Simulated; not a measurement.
# As (Pm-3m): cell relaxations under several functionals in Python

Wanted for As (Pm-3m): cell relaxations under several functionals.

Program: an electronic-structure code through its Python package. The levels of theory stand in the script. These are calculated values, not measurements.

### 1 Starting point

Symmetry: Pm-3m, No. 221, cubic system. The conventional cell has a = 2.704 Å, b = 2.704 Å, c = 2.704 Å, α = 90.00°, β = 90.00°, γ = 90.00°. As (site symmetry m-3m) is surrounded by 6 As at 2.70 Å.

The script reads as.cif:

```cif
data_As
_cell_length_a 2.703682
_cell_length_b 2.703682
_cell_length_c 2.703682
_cell_angle_alpha 90.00000
_cell_angle_beta 90.00000
_cell_angle_gamma 90.00000
_symmetry_space_group_name_H-M 'P 1'
_symmetry_Int_Tables_number 1
loop_
_symmetry_equiv_pos_as_xyz
'x, y, z'
loop_
_atom_site_label
_atom_site_type_symbol
_atom_site_fract_x
_atom_site_fract_y
_atom_site_fract_z
As1 As    0.500000    0.500000    0.500000
```

### 2 The script

File as_run.py:

```python
# -*- coding: utf-8 -*-
"""Relaxed cell of As under several functionals."""

import dft as az
from ase.io import read
import numpy as np

def edges_and_angles(cell):
    cell = np.asarray(cell)
    a, b, c = np.linalg.norm(cell, axis=1)
    cosines = cell[1] @ cell[2] / (b * c), cell[0] @ cell[2] / (a * c), cell[0] @ cell[1] / (a * b)
    return (a, b, c, *np.degrees(np.arccos(cosines)))

atoms = read("as.cif")
structure = az.Crystal.from_ase(atoms)

calculation = (
    structure.calculation()
    .scf(tolerance=1e-07)
    .occupations(az.OccupationsMethod.FERMI_DIRAC, width=0.2)
    .kpoints(9, shift=0.5)
    .accuracy("low")
    .eigensolver("auto", mixed_precision=False)
    .relax(cell=True, max_displacement=0.05)
)

levels = [("pbesol", "none"), ("pbesol", "d3bj"), ("lda", "none")]
print("level            a       b       c    alpha   beta  gamma  V/atom  steps")
for name, dispersion in levels:
    seen = []
    run = calculation.functional(name, dispersion=dispersion).session().plan()
    done = run.execute(on_event=lambda e: seen.append(e) if e["event"] == "relax_step" else None)
    cell = done.lattice.cell_ang
    label = name if dispersion == "none" else f"{name}+{dispersion}"
    print("{:13s} {:7.4f} {:7.4f} {:7.4f} {:6.2f} {:6.2f} {:6.2f}".format(label, *edges_and_angles(cell)), f"{abs(np.linalg.det(cell)) / len(done.lattice.sites):7.3f} {len(seen):5d}")
```

### 3 The input behind the calls

The engine receives this input (first run):

```yaml
crystal:
  lattice:
    - [2.703682, 0.0, 0.0]
    - [0.0, 2.703682, 0.0]
    - [0.0, 0.0, 2.703682]
  atoms:
    - { symbol: As, position: [0.5, 0.5, 0.5] }
accuracy: low
kpoints:
  mp_grid:
    grid: [9, 9, 9]
    shift: [0.5, 0.5, 0.5]
hamiltonian:
  xc: pbesol
  dispersion: none
scf:
  convergence:
    dr2_threshold: 1.0e-07
  occupations:
    method: fermi_dirac
    width: 0.2
  eigensolver:
    kind: auto
    mixed_precision: false
relax:
  max_displacement: 0.05
  cell: {}
```

### 4 The run

On the command line:

```sh
python as_run.py
```

Log:

```text
level            a       b       c    alpha   beta  gamma  V/atom  steps
DeckWarning: basis.ecutwfc = 420 eV, auto-derived from the records' recommended cutoffs: set by As (normal level)
DeckWarning: relax.cell: scf.convergence.dr2_threshold = 1e-7 eV (the SCF's general default) is looser than the 1e-10 eV advised for a relaxation that steers and ends on the stress (1e-10 eV for each atom of the cell: 1). What an SCF threshold leaves in a [...]
pbesol         2.7002  2.7002  2.7002  90.00  90.00  90.00  19.687     4
pbesol+d3bj    2.6667  2.6667  2.6667  90.00  90.00  90.00  18.964     5
lda            2.6839  2.6839  2.6839  90.00  90.00  90.00  19.332     4
```

(Warnings from the package without file and line, shortened.)

Run time: 7.7 s. Hardware: 1 thread of Arm Neoverse V1, shared host; peak memory 0.4 GiB.

### 5 What changed from run to run

The engine's inputs for the other runs:

Run 2, against run 1:

```diff
@@ -15 +15 @@
-  dispersion: none
+  dispersion: d3bj
```

Run 3, against run 1:

```diff
@@ -14 +14 @@
-  xc: pbesol
+  xc: lda
```

Lines on the test bed's own set-up are left out of the output.

A comment line of the script is reworded here; the code is as run.

### 6 Run by run

The 3 runs, in the order started:

```
run  functional  dispersion  energy (eV/atom)  final volume (Å³/atom)  pressure (GPa)  SCF cycles in all  CPU time (s)
  1      pbesol        none        -4812.9673                   19.69            0.00                 13           1.9
  2      pbesol        d3bj        -4813.3767                   18.96            0.00                 19           2.5
  3         lda        none        -4773.6187                   19.33           -0.03                 17           2.1
```

Energies are free energies F = E - TS of the smeared occupations. Totals under unlike functionals or potentials can't be compared directly.

### 7 The relaxation of run 1, step by step

Relaxation path:

| step | energy from step 1 (eV/cell) | largest force component (eV/Å) | pressure (GPa) | volume (Å³) |
| --- | --- | --- | --- | --- |
| 1 | 0.0000 | 0.0000 | -0.34 | 19.76 |
| 2 | -0.0001 | 0.0000 | 0.15 | 19.65 |
| 3 | -0.0001 | 0.0000 | 0.00 | 19.69 |
| 4 | -0.0001 | 0.0000 | 0.00 | 19.69 |

Step 1 is the start. Step 4 repeats the geometry before it on a plane-wave basis chosen anew for that cell, so its energy need not be comparable with the rows above.

|  | before | after | change |
| --- | --- | --- | --- |
| a (Å) | 2.704 | 2.700 | -0.1 % |
| b (Å) | 2.704 | 2.700 | -0.1 % |
| c (Å) | 2.704 | 2.700 | -0.1 % |
| volume (Å³/atom) | 19.76 | 19.69 | -0.4 % |
| shortest distance (Å) | 2.704 | 2.700 | -0.1 % |
| space group (0.01 Å) | Pm-3m | Pm-3m | same |

Forces and stress were held to the start's 48 operations: a distortion of lower symmetry was not tested.

### 8 Path of the relaxation of run 3

Relaxation path:

| step | energy from step 1 (eV/cell) | largest force component (eV/Å) | pressure (GPa) | volume (Å³) |
| --- | --- | --- | --- | --- |
| 1 | 0.0000 | 0.0000 | -1.98 | 19.76 |
| 2 | -0.0024 | 0.0000 | 0.92 | 19.14 |
| 3 | -0.0029 | 0.0000 | -0.03 | 19.33 |
| 4 | -0.0028 | 0.0000 | -0.03 | 19.33 |

Step 1 is the start. Step 4 repeats the geometry before it on a plane-wave basis chosen anew for that cell, so its energy need not be comparable with the rows above.

|  | before | after | change |
| --- | --- | --- | --- |
| a (Å) | 2.704 | 2.684 | -0.7 % |
| b (Å) | 2.704 | 2.684 | -0.7 % |
| c (Å) | 2.704 | 2.684 | -0.7 % |
| volume (Å³/atom) | 19.76 | 19.33 | -2.2 % |
| shortest distance (Å) | 2.704 | 2.684 | -0.7 % |
| space group (0.01 Å) | Pm-3m | Pm-3m | same |

Forces and stress were held to the start's 48 operations: a distortion of lower symmetry was not tested.

### 9 What came out

| quantity | value |
| --- | --- |
| runs compared | 3 |
| relaxed volume | 18.96 (pbesol d3bj) to 19.69 Å³/atom (pbesol) |

From smallest to largest: PBEsol+D3BJ (18.96 Å³ an atom, -4.0 % against the start), LDA (19.33 Å³ an atom, -2.2 % against the start) and PBEsol (19.69 Å³ an atom, -0.4 % against the start). The spread is 3.8 % in volume. In run 1, over 2 moves the cell shrank by 0.4 % in volume, and the space group stayed Pm-3m. In run 3, the volume shrank by 2.2 % over 2 moves, and the space group stayed Pm-3m. What to keep in mind:
- The mesh is modest for a metal, so energies can be off by several to tens of meV an atom and pressures by half a GPa or more; differences at equal mesh fare better.
